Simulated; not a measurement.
# CH₄GaNO: single points with varied inputs, part 2 of 2

Gaussian basis; the settings change from run to run. The steps go on from the part before.

**7. wB97M-V/6-31G**

File in.yaml:

```yaml
crystal:
  periodic: [false, false, false]
  atoms:
    - {symbol: N, position_ang: [-0.708614, 1.276865, -0.528935]}
    - {symbol: Ga, position_ang: [0.737648, 0.344025, 0.017034]}
    - {symbol: C, position_ang: [0.192272, -1.545702, 0.525625]}
    - {symbol: O, position_ang: [-0.966459, -1.865789, 0.431540]}
    - {symbol: H, position_ang: [-1.624698, 0.859928, -0.550757]}
    - {symbol: H, position_ang: [-0.712430, 2.234544, -0.833047]}
    - {symbol: H, position_ang: [2.154202, 0.999933, 0.047811]}
    - {symbol: H, position_ang: [0.928078, -2.303804, 0.890730]}
basis:
  gaussian: {orbitals: 6-31G}
hamiltonian: {xc: {name: wB97M-V}}
output: {forces: true}
```

Run with:

```
$ dft run in.yaml --threads 2 --pin off --events-out ev --progress --plain --max-ram 4352MiB
```

Log, shortened:

```text
Functional definition: wB97M-V
  name "wB97M-V"
  cite "Mardirossian & Head-Gordon, J. Chem. Phys. 144, 214110 (2016) doi:10.1063/1.4952647"
  cite "Becke, J. Chem. Phys. 107, 8554 (1997) doi:10.1063/1.475007"
  cite "Vydrov & Van Voorhis, J. Chem. Phys. 133, 244103 (2010) doi:10.1063/1.3521275"
  # Of w^i u^j: cxij and so on, Table III.
[...]
  gx(w, u) = 1 - cx + cx01*u + cx10*w
  gss(w, u) = css00 + css04*u^4 + css10*w + css20*w^2 + css43*w^4*u^3
  gos(w, u) = cos00 + cos10*w + (cos20 + cos21*u)*w^2 + (cos60 + cos61*u)*w^6
[...]
      + integral(e_c_pw_mod_opposite_spin*gos(b97_w_opposite, b97_u_opposite)) + vv10(b, c)
716 factors; integrals over basis functions are off by at most 5.5e-4 eV
233 factors; integrals over basis functions are off by at most 3.7e-6 eV
[...]
mean field -57001.59992548 eV, -2094.7701601894 hartree, gradient 2.6e-5 eV, S^2 0.000000; 0 other end points of the search recorded, 0 dependent functions left out
[...]
reference -57001.59997918 eV, -2094.7701621627 hartree; 28, 28 occupied and 36, 36 virtual orbitals, 716 factors
Total energy: -57001.59997918 eV, -2094.7701621627 hartree
Atom 0 at    -0.708614     1.276865    -0.528935 Å, force     0.389917    -0.341248     0.183575 eV/Å
Atom 1 at     0.737648     0.344025     0.017034 Å, force    -0.190802    -0.003008    -0.038300 eV/Å
Atom 2 at     0.192272    -1.545702     0.525625 Å, force     2.906933     0.945330     0.191882 eV/Å
Atom 3 at    -0.966459    -1.865789     0.431540 Å, force    -2.857291    -0.734372    -0.249638 eV/Å
Atom 4 at    -1.624698     0.859928    -0.550757 Å, force    -0.188786    -0.162181     0.017345 eV/Å
Atom 5 at    -0.712430     2.234544    -0.833047 Å, force     0.077920     0.210724    -0.056599 eV/Å
Atom 6 at     2.154202     0.999933     0.047811 Å, force    -0.114776    -0.083834     0.009176 eV/Å
Atom 7 at     0.928078    -2.303804     0.890730 Å, force    -0.023115     0.168589    -0.057441 eV/Å
Dipole moment:     0.260969     0.296141    -0.048198 e Å
```

Run time: 4.4 s. Hardware: 2 threads of Intel Xeon Platinum 8488C, shared host.

Largest force 3.063 eV/Å, dipole 1.91 D.

**8. r2SCAN50/cc-pVTZ**

This run has charge -1, multiplicity 2, coordinates scaled by 0.92.

File in.yaml:

```yaml
crystal:
  periodic: [false, false, false]
  atoms:
    - {symbol: N, position_ang: [-0.651925, 1.174716, -0.486621]}
    - {symbol: Ga, position_ang: [0.678637, 0.316503, 0.015671]}
    - {symbol: C, position_ang: [0.176890, -1.422046, 0.483575]}
    - {symbol: O, position_ang: [-0.889142, -1.716526, 0.397016]}
    - {symbol: H, position_ang: [-1.494722, 0.791134, -0.506696]}
    - {symbol: H, position_ang: [-0.655436, 2.055781, -0.766403]}
    - {symbol: H, position_ang: [1.981866, 0.919938, 0.043986]}
    - {symbol: H, position_ang: [0.853832, -2.119500, 0.819472]}
basis:
  gaussian: {orbitals: cc-pVTZ}
total_charge: -1
magnetization: {spin_polarized: true, initial_magnetization: 1}
hamiltonian: {xc: {name: r2SCAN50}}
output: {forces: true}
```

The command is unchanged.

Log, shortened:

```text
Functional definition: r2SCAN50
  name "r2SCAN50"
  cite "Bursch, Neugebauer, Ehlert & Grimme, J. Chem. Phys. 156, 134105 (2022) doi:10.1063/5.0086040"
  cite "Furness, Kaplan, Ning, Perdew & Sun, J. Phys. Chem. Lett. 11, 8208 (2020) doi:10.1021/acs.jpclett.0c02405"
  cite "Furness, Kaplan, Ning, Perdew & Sun, J. Phys. Chem. Lett. 11, 9248 (2020) doi:10.1021/acs.jpclett.0c03077"
  parent r2scan
[...]
1286 factors; their error is unknown
[...]
mean field -57012.16176960 eV, -2095.1583008014 hartree, gradient 4.3e-5 eV, S^2 0.760230; 0 other end points of the search recorded, 0 dependent functions left out
[...]
reference -57012.16177896 eV, -2095.1583011455 hartree; 29, 28 occupied and 160, 161 virtual orbitals, 1286 factors
Total energy: -57012.16177896 eV, -2095.1583011455 hartree
Atom 0 at    -0.651925     1.174716    -0.486621 Å, force    -1.167560     1.342717    -0.647046 eV/Å
Atom 1 at     0.678637     0.316503     0.015671 Å, force     3.675671    -2.892574     1.559120 eV/Å
Atom 2 at     0.176890    -1.422046     0.483575 Å, force    10.426570     4.540698     0.318535 eV/Å
Atom 3 at    -0.889142    -1.716526     0.397016 Å, force   -13.829263    -4.126150    -1.026684 eV/Å
Atom 4 at    -1.494722     0.791134    -0.506696 Å, force    -3.892910    -1.802803    -0.082897 eV/Å
Atom 5 at    -0.655436     2.055781    -0.766403 Å, force    -0.152710     4.110229    -1.328549 eV/Å
Atom 6 at     1.981866     0.919938     0.043986 Å, force     2.364464     1.233724     0.006062 eV/Å
Atom 7 at     0.853832    -2.119500     0.819472 Å, force     2.575739    -2.405842     1.201459 eV/Å
Dipole moment:    -0.125857     0.435843    -0.161139 e Å
```

Run time: 9.5 s. Hardware: 2 threads of Intel Xeon Platinum 8488C, shared host; peak memory 0.64 GiB.

Largest force 14.468 eV/Å, ⟨S²⟩ 0.760.

**9. BHLYP/cc-pVDZ**

Options: charge +1, multiplicity 2, restricted open-shell orbitals, finite nuclei, the search for lower states set to light.

File in.yaml:

```yaml
crystal:
  periodic: [false, false, false]
  atoms:
    - {symbol: N, position_ang: [-0.708614, 1.276865, -0.528935]}
    - {symbol: Ga, position_ang: [0.737648, 0.344025, 0.017034]}
    - {symbol: C, position_ang: [0.192272, -1.545702, 0.525625]}
    - {symbol: O, position_ang: [-0.966459, -1.865789, 0.431540]}
    - {symbol: H, position_ang: [-1.624698, 0.859928, -0.550757]}
    - {symbol: H, position_ang: [-0.712430, 2.234544, -0.833047]}
    - {symbol: H, position_ang: [2.154202, 0.999933, 0.047811]}
    - {symbol: H, position_ang: [0.928078, -2.303804, 0.890730]}
basis:
  gaussian: {orbitals: cc-pVDZ, nuclear_model: gaussian}
total_charge: 1
magnetization: {spin_polarized: false, initial_magnetization: 1}
hamiltonian: {xc: {name: BHLYP}}
scf: {lower_state_search: light}
```

Same command.

Log, shortened:

```text
Functional definition: BHLYP
  name "BHLYP"
  cite "Becke, J. Chem. Phys. 98, 1372 (1993) doi:10.1063/1.464304"
  cite "Becke, Phys. Rev. A 38, 3098 (1988) doi:10.1103/PhysRevA.38.3098"
  cite "Lee, Yang & Parr, Phys. Rev. B 37, 785 (1988) doi:10.1103/PhysRevB.37.785"
[...]
891 factors; integrals over basis functions are off by at most 1.3e-3 eV
[...]
mean field -57003.55565965 eV, -2094.8420320945 hartree, gradient 1.0e-5 eV, S^2 0.750000; 4 other end points of the search recorded, 0 dependent functions left out
reference -57003.55581310 eV, -2094.8420377335 hartree; 28, 27 occupied and 61, 62 virtual orbitals, 891 factors
Total energy: -57003.55581310 eV, -2094.8420377335 hartree
```

Run time: 4.9 s. Hardware: 2 threads of Intel Xeon Platinum 8488C, shared host; peak memory 0.3 GiB.

**10. wB97X/def2-TZVP**

Set apart from the defaults: coordinates scaled by 1.05, density fitting with cc-pVTZ-jkfit, relativity set to scalar, high accuracy.

File in.yaml:

```yaml
crystal:
  periodic: [false, false, false]
  atoms:
    - {symbol: N, position_ang: [-0.744044, 1.340709, -0.555382]}
    - {symbol: Ga, position_ang: [0.774531, 0.361227, 0.017885]}
    - {symbol: C, position_ang: [0.201886, -1.622987, 0.551907]}
    - {symbol: O, position_ang: [-1.014782, -1.959079, 0.453116]}
    - {symbol: H, position_ang: [-1.705933, 0.902924, -0.578295]}
    - {symbol: H, position_ang: [-0.748052, 2.346272, -0.874699]}
    - {symbol: H, position_ang: [2.261913, 1.049930, 0.050201]}
    - {symbol: H, position_ang: [0.974482, -2.418995, 0.935266]}
basis:
  gaussian: {orbitals: def2-TZVP, fitting: {mean_field: cc-pVTZ-jkfit}}
hamiltonian: {xc: {name: wB97X}, pseudopotentials: {relativity: scalar}}
accuracy: high
output: {forces: true}
```

The command is unchanged.

Log, shortened:

```text
Functional definition: wB97X
  name "wB97X"
  cite "Chai & Head-Gordon, J. Chem. Phys. 128, 084106 (2008) doi:10.1063/1.2834918"
  cite "Becke, J. Chem. Phys. 107, 8554 (1997) doi:10.1063/1.475007"
[...]
  # The coefficients of nought are those of the uniform gas.
[...]
      + exact_x_lr(omega)
[...]
      + integral(e_c_pw_opposite_spin*poly(b97_u_opposite, 1, cos1, cos2, cos3, cos4))
564 factors; integrals over basis functions are off by at most 7.1e-1 eV
564 factors; integrals over basis functions are off by at most 5.0e-7 eV
[...]
mean field -57430.84442006 eV, -2110.5446044126 hartree, gradient 7.1e-8 eV, S^2 0.000000; 0 other end points of the search recorded, 0 dependent functions left out
[...]
reference -57430.84441677 eV, -2110.5446042918 hartree; 28, 28 occupied and 137, 137 virtual orbitals, 564 factors
Total energy: -57430.84441677 eV, -2110.5446042918 hartree
Relativity: scalar
Atom 0 at    -0.744044     1.340709    -0.555382 Å, force    -0.144650    -0.022191    -0.009004 eV/Å
Atom 1 at     0.774531     0.361227     0.017885 Å, force    -1.053176     0.360196    -0.302147 eV/Å
Atom 2 at     0.201886    -1.622987     0.551907 Å, force    -2.880520    -0.960876    -0.180799 eV/Å
Atom 3 at    -1.014782    -1.959079     0.453116 Å, force     4.462155     1.225818     0.364430 eV/Å
Atom 4 at    -1.705933     0.902924    -0.578295 Å, force     1.881030     0.836717     0.051849 eV/Å
Atom 5 at    -0.748052     2.346272    -0.874699 Å, force     0.029863    -1.962657     0.627519 eV/Å
Atom 6 at     2.261913     1.049930     0.050201 Å, force    -1.151470    -0.562386    -0.014038 eV/Å
Atom 7 at     0.974482    -2.418995     0.935266 Å, force    -1.143233     1.085378    -0.537811 eV/Å
Dipole moment:     0.375982     0.277059    -0.022971 e Å
```

Wall time 14 s (2 threads of Intel Xeon Platinum 8488C, shared host); peak memory 0.61 GiB.

Largest force 4.642 eV/Å, dipole 2.25 D.

**11. All runs side by side**

```tsv
level	charge	multiplicity	geometry	functions	energy (eV)	time
r2SCAN0/def2-mTZVPP	0	1	shaken	123	-57012.752	3.2 s
SPW92/aug-pcseg-2	1	2	relaxed	289	-56892.161	12 s
r2SCANh/aug-cc-pVTZ	0	1	relaxed	289	-57016.280	16 s
r2SCAN50/STO-3G	0	1	relaxed	37	-56339.833	1.4 s
B97M-V/cc-pVTZ	0	1	shaken	189	-57003.086	6 s
wB97M-V/6-31G	0	1	relaxed	64	-57001.600	4.4 s
r2SCAN50/cc-pVTZ	-1	2	scaled	189	-57012.162	9.5 s
BHLYP/cc-pVDZ	1	2	relaxed	89	-57003.556	4.9 s
wB97X/def2-TZVP	0	1	scaled	165	-57430.844	14 s
```

**12. Outcome**

The summary covers parts 1 to 2.

```
                                         quantity                      value
                                             runs                          9
                                         quickest     r2SCAN50/STO-3G, 1.4 s
                                          slowest  r2SCANh/aug-cc-pVTZ, 16 s
spread of total energies, same state and geometry                   676.4 eV
                  dipole, same state and geometry             1.68 to 1.91 D
```

**Reading.** r2SCANh/aug-cc-pVTZ took 11 times as long as r2SCAN50/STO-3G. The jobs differ in tasks and options as well as level. Total energies at one charge and spin differ by 676 eV between levels, so only differences within one level mean anything. 
